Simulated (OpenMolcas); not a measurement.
# Cr⁵⁺: CASSCF terms and fine-structure levels

Which level of Cr⁵⁺ lies lowest, and where do the others fall? The reference wave functions come first, then spin-orbit coupling.

Program: OpenMolcas 26.06. Level of theory: state-averaged CASSCF, spin-orbit coupling by RASSI with atomic mean-field integrals. These are calculated values, not measurements, unless marked.

4 further runs of the same task are left out: 1 that didn't finish, 3 set aside as unsound or not needed.

### 1 Starting point

| Item | Value |
| --- | --- |
| Species | Cr⁵⁺ (chromium, Z = 24, 19 electrons) |
| Basis | ANO-L-VQZP [7s6p4d3f2g], 84 functions |
| Scalar Hamiltonian | non-relativistic, point nucleus |
| Inactive shells | 1s 2s 2p 3s 3p |
| Active space | 1 electron in 5 orbitals (3d) |
| Some configurations of this space | 3d |
| Orbitals | optimised for each spin and parity, averaged over all roots |

The outer shells:

3d
```
3d [↑ ][  ][  ][  ][  ]
```

Each step is its own input file, run in one work folder so that later steps find the files of earlier ones. Labels, J, g values, rates, χT and fits are worked out afterwards by a script from the matrices that RASSI stores.

### 2 Basis and integrals

a.inp reads:

```
&GATEWAY
Coord
1

Cr 0.0 0.0 0.0
Basis=ANO-L-VQZP
Group=XYZ
NoMove
AngMom=0.0 0.0 0.0
AMFI
&SEWARD
```

The run is started by

```bash
> OMP_NUM_THREADS=1 MOLCAS_MEM=2252 MOLCAS_PROJECT=a pymolcas a.inp > a.log
```

Output:

```text
Basis set label: CR.ANO-L...7S6P4D3F2G.

      Electronic valence basis set:
      ------------------
      Associated Effective Charge  24.000000 au
      Associated Actual Charge     24.000000 au
      Nuclear Model: Point charge

      Shell  nPrim  nBasis  Cartesian Spherical Contaminant
         s      21       7        X
         p      15       6        X
         d      10       4                 X
         f       6       3                 X
         g       4       2                 X
                  Atomic mean-field integrals
```

### 3 The next step, first with a fault in its input

a.inp reads:

```
&RASSCF
FileOrb=start.orb
Symmetry=1
Spin=2
nActEl=1 0 0
Iactive=3 6
Ras2=5 0
CIRoot=5 5 1
SDav=5
CIMx=300
Iter=73 100
PrWF=0.3
OrbListing=Nothing
MaxOrb=0
Atom
>>> COPY $Project.JobIph JOB001
```

It stopped with:

```text
                  40  39
      Deleted orbitals                           0   0
      Number of basis functions                 45  39
      Number of CSFs                             5
      Number of root(s) required                 5
      Iter CI   SX   CI       RASSCF       Energy    max ROT     max BLB   max BLB  Level Ln srch  Step   QN
          iter iter root      energy       change     param      element    value   shift minimum  type update
 Nr of preliminary CI iterations:   1
        1   1    7    0   -84.62949907    0.00E+00  -8.61E-02    4  18 1 -1.11E+00*  0.00   0.00    SX    NO
        2   1    6    0   -85.73925600   -1.11E+00* -8.15E-02    4  18 1 -1.10E+00*  0.00   0.00    SX    NO
        3   1    6    0   -86.44469436   -7.05E-01*  1.73E-01*   1  12 1 -2.41E+00*  0.00   0.00    SX    NO
        4   1    7    0   -85.63636571    8.08E-01* -4.74E-01*   1  12 1  6.92E+00*  0.00   0.00    SX    NO
        5   1    9    0   -73.65263407    1.20E+01*  7.40E-01*   1  12 1 -1.72E+01*  0.00   0.00    SX    NO

      ========================================================================================================================
 ###############################################################################
 ###############################################################################
 ###                                                                         ###
 ###                                                                         ###
        ...
      ========================================================================================================================

      !!! The program was forced to stop !!!

      ========================================================================================================================
      Natural orbitals and occupation numbers for root  1
      sym 1:   0.000000   1.000000  -0.000000   0.000000   0.000000
      Natural orbitals and occupation numbers for root  2
      sym 1:   1.000000  -0.000000  -0.000000   0.000000   0.000000
      Natural orbitals and occupation numbers for root  3
      sym 1:  -0.000000  -0.000000   1.000000   0.000000   0.000000
      Average orbitals are written to the RASORB file
 ###    ERROR: Something is wrong: Did CI fail?                              ###
 ###    WARNING: There were warnings during the execution                    ###
 ###    Please, check the output with care!                                  ###
--- Stop Module: rasscf at  /rc=-6 ---
.########################.
.# Non-zero return code #.
.########################.
```

Diagnosis: A keyword is misspelt. OpenMolcas reads the first four letters of a keyword, so the setting is refused or falls back to its default. No number of this attempt is used.

### 4 CASSCF: doublets of even parity, 5 roots

a.inp reads:

```
&RASSCF
FileOrb=start.orb
Symmetry=1
Spin=2
nActEl=1 0 0
Inactive=3 6
Ras2=5 0
CIRoot=5 5 1
SDav=5
CIMx=300
Iter=120 100
PrWF=0.3
OrbListing=Nothing
MaxOrb=0
Atom
>>> COPY $Project.JobIph JOB001
```

The run is started by

```bash
> OMP_NUM_THREADS=1 MOLCAS_MEM=2252 MOLCAS_PROJECT=a pymolcas a.inp > a.log
```

start.orb holds the contracted functions of the basis, ordered by shell, or the orbitals of the step before.

Output:

```text
Wave function specifications:
      -----------------------------

      Number of closed shell electrons          18
      Number of electrons in active shells       1
      Max number of holes in RAS1 space          0
      Max nr of electrons in RAS3 space          0
      Number of inactive orbitals                9
      Number of active orbitals                  5
      Number of secondary orbitals              70
      Spin quantum number                      0.5
      State symmetry                             1
Orbital specifications:
      -----------------------

      Symmetry species                           1   2
                                                ag  au
      Frozen orbitals                            0   0
      Inactive orbitals                          3   6
      Active orbitals                            5   0
      RAS1 orbitals                              0   0
      RAS2 orbitals                              5   0
      RAS3 orbitals                              0   0
      Secondary orbitals                        37  33
      Deleted orbitals                           0   0
      Number of basis functions                 45  39
      Number of CSFs                             5
      Number of root(s) required                 5
      Iter CI   SX   CI       RASSCF       Energy    max ROT     max BLB   max BLB  Level Ln srch  Step   QN
          iter iter root      energy       change     param      element    value   shift minimum  type update
 Nr of preliminary CI iterations:   1
      Total energies have been shifted. Add                -1000.00 au
        1   1    8    0   -36.49505225    0.00E+00  -2.71E-01*   6  12 2 -7.26E-01*  0.00   0.00    SX    NO
        2   1    7    0   -37.15872094   -6.64E-01*  1.67E-02    3  12 1  1.58E-01*  0.00   0.00    SX    NO
        3   1    7    0   -37.16754526   -8.82E-03* -4.73E-03    6  12 2 -1.27E-02*  0.00   0.00    SX    NO
        4   1    6    0   -37.16775913   -2.14E-04* -8.57E-04    3  12 1  3.95E-03*  0.00   0.00    SX    NO
        5   1    6    0   -37.16776776   -8.63E-06* -2.32E-04    3  12 1 -5.85E-04*  0.00   0.82    QN   YES
        6   1    4    0   -37.16776826   -4.98E-07*  3.26E-05    6   9 2  2.28E-05   0.00   0.99    QN   YES
        7   1    4    0   -37.16776826   -2.11E-09  -7.42E-06    3  12 1  8.53E-06   0.00   0.79    QN   YES
      Convergence after  7 iterations
        8   1    4    0   -37.16776826   -1.96E-10  -7.42E-06    3  12 1  3.85E-07   0.00   0.79    QN   YES
      Natural orbitals and occupation numbers for root  1
      sym 1:   1.000000   0.000000  -0.000000   0.000000   0.000000
      Natural orbitals and occupation numbers for root  2
      sym 1:   0.000000   1.000000   0.000000  -0.000000   0.000000
      Natural orbitals and occupation numbers for root  3
      sym 1:  -0.000000  -0.000000   0.000000   1.000000   0.000000
::    RASSCF root number  1 Total energy:  -1037.16776826
::    RASSCF root number  2 Total energy:  -1037.16776826
::    RASSCF root number  3 Total energy:  -1037.16776826
::    RASSCF root number  4 Total energy:  -1037.16776826
::    RASSCF root number  5 Total energy:  -1037.16776826
```

### 5 State interaction with spin-orbit coupling

a.inp reads:

```
&RASSI
NrOfJobIphs=1 5
1 2 3 4 5
IphNames
JOB001
EJob
SpinOrbit
DIPRint=1.0
SOCoupling=1000.0
Subsets=2
MEES
Property=10
'ANGMOM' 1 'ANGMOM' 2 'ANGMOM' 3 'MLTPL  1' 1 'MLTPL  1' 2 'MLTPL  1' 3
'AMFI' 1 'AMFI' 2 'AMFI' 3 'MLTPL  2' 6
SOProperty=3
'ANGMOM' 1 'ANGMOM' 2 'ANGMOM' 3
```

The run is started by

```bash
> OMP_NUM_THREADS=1 MOLCAS_MEM=2252 MOLCAS_PROJECT=a pymolcas a.inp > a.log
```

Output:

```text
SPIN-FREE ENERGIES:
  (Shifted by EMIN (a.u.) =      -1037.1677682627)

 SF State       Relative EMIN(au)   Rel lowest level(eV)    D:o, cm**(-1)      L_eff

     1             0.0000000000        0.0000000000              0.0000         2.0
     2             0.0000000000        0.0000000000              0.0000         2.0
     3             0.0000000000        0.0000000000              0.0000         2.0
     4             0.0000000000        0.0000000000              0.0000         2.0
     5             0.0000000000        0.0000000000              0.0000         2.0
     Dipole printing threshold changed to   1.00000000E+00
Eigenvalues of complex Hamiltonian:
   -----------------------------------
  (Shifted by EMIN (a.u.) =      -1037.1677682627)

 SO State       Relative EMIN(au)   Rel lowest level(eV)    D:o, cm**(-1)     J-value

     1            -0.0026434554        0.0000000000              0.0000         1.4
     2            -0.0026434554        0.0000000000              0.0000         1.1
     3            -0.0026434554        0.0000000000              0.0000         1.1
     4            -0.0026434554        0.0000000000              0.0000         1.0
     5             0.0017623036        0.1198868117            966.9523         2.2
     6             0.0017623036        0.1198868117            966.9523         2.3
     7             0.0017623036        0.1198868117            966.9523         2.2
     8             0.0017623036        0.1198868117            966.9523         1.2
     9             0.0017623036        0.1198868117            966.9523         1.3
    10             0.0017623036        0.1198868117            966.9523         2.3
Weights of the five most important spin-orbit-free states for each spin-orbit state.

 SO State  Total energy (au)           Spin-free states, spin, and weights
 -------------------------------------------------------------------------------------------------------
    1        -0.002643       3 0.5  0.3757    2 0.5  0.3114    5 0.5  0.2683    4 0.5  0.0223    1 0.5  0.0223
    2        -0.002643       2 0.5  0.2298    4 0.5  0.2267    1 0.5  0.2267    3 0.5  0.1675    5 0.5  0.1493
    3        -0.002643       5 0.5  0.3017    1 0.5  0.2384    4 0.5  0.2383    3 0.5  0.1651    2 0.5  0.0565
    4        -0.002643       1 0.5  0.3127    4 0.5  0.3126    2 0.5  0.2023    3 0.5  0.0917    5 0.5  0.0807
    5         0.001762       5 0.5  0.5999    3 0.5  0.2038    1 0.5  0.0659    4 0.5  0.0655    2 0.5  0.0649
    6         0.001762       2 0.5  0.5024    3 0.5  0.3727    1 0.5  0.1136    4 0.5  0.0088    5 0.5  0.0025
    7         0.001762       5 0.5  0.5874    3 0.5  0.1993    4 0.5  0.0809    1 0.5  0.0683    2 0.5  0.0641
    8         0.001762       4 0.5  0.5202    1 0.5  0.4336    2 0.5  0.0260    3 0.5  0.0201    5 0.5  0.0000
    9         0.001762       4 0.5  0.5199    1 0.5  0.4187    2 0.5  0.0307    3 0.5  0.0205    5 0.5  0.0102
   10         0.001762       2 0.5  0.5119    3 0.5  0.3836    1 0.5  0.0998    4 0.5  0.0046    5 0.5  0.0000
 -------------------------------------------------------------------------------------------------------
```

These steps took 1.1 s in all on 1 thread, shared host.

The roots that group into whole terms:

| configuration | term | E (eV) |
| --- | --- | --- |
| 3d | ²D | 0.0000 |

Fine-structure levels, from the RASSI matrices grouped by J:

| Configuration | Term | J | E (eV) | Leading % |
| --- | --- | --- | --- | --- |
| 3d | ²D | 3/2 | 0.0000 | 100 |
| 3d | ²D | 5/2 | 0.1199 | 100 |

Orbitals of the lowest block:

| shell | space | energy (hartree) | mean occupation | ⟨r²⟩ (bohr²) |
| --- | --- | --- | --- | --- |
| 1s | inactive | -223.6385 | 2.000 | 0.00552 |
| 2s | inactive | -29.5823 | 2.000 | 0.102 |
| 2p | inactive | -25.5001 | 6.000 | 0.0828 |
| 3s | inactive | -6.3502 | 2.000 | 0.862 |
| 3p | inactive | -5.0409 | 6.000 | 0.941 |
| 3d | RAS2 |  | 1.000 | 1.10 |

### 6 What came out

| quantity | value |
| --- | --- |
| method | CASSCF |
| lowest level | 3d ²D_3/2, 100 % of that term, g = 0.800 |
| ground level listed by NIST | 2D3/2 |
| first excited level | 3d ²D_5/2 at 0.1199 eV |
| spin-orbit lowering of the lowest level | 0.0719 eV |

The multiplet ²D is regular. Only the configurations of the active space and the roots asked for are present. Only valence configurations of the active space appear, up to the ionisation limit; * or ° marks odd parity.
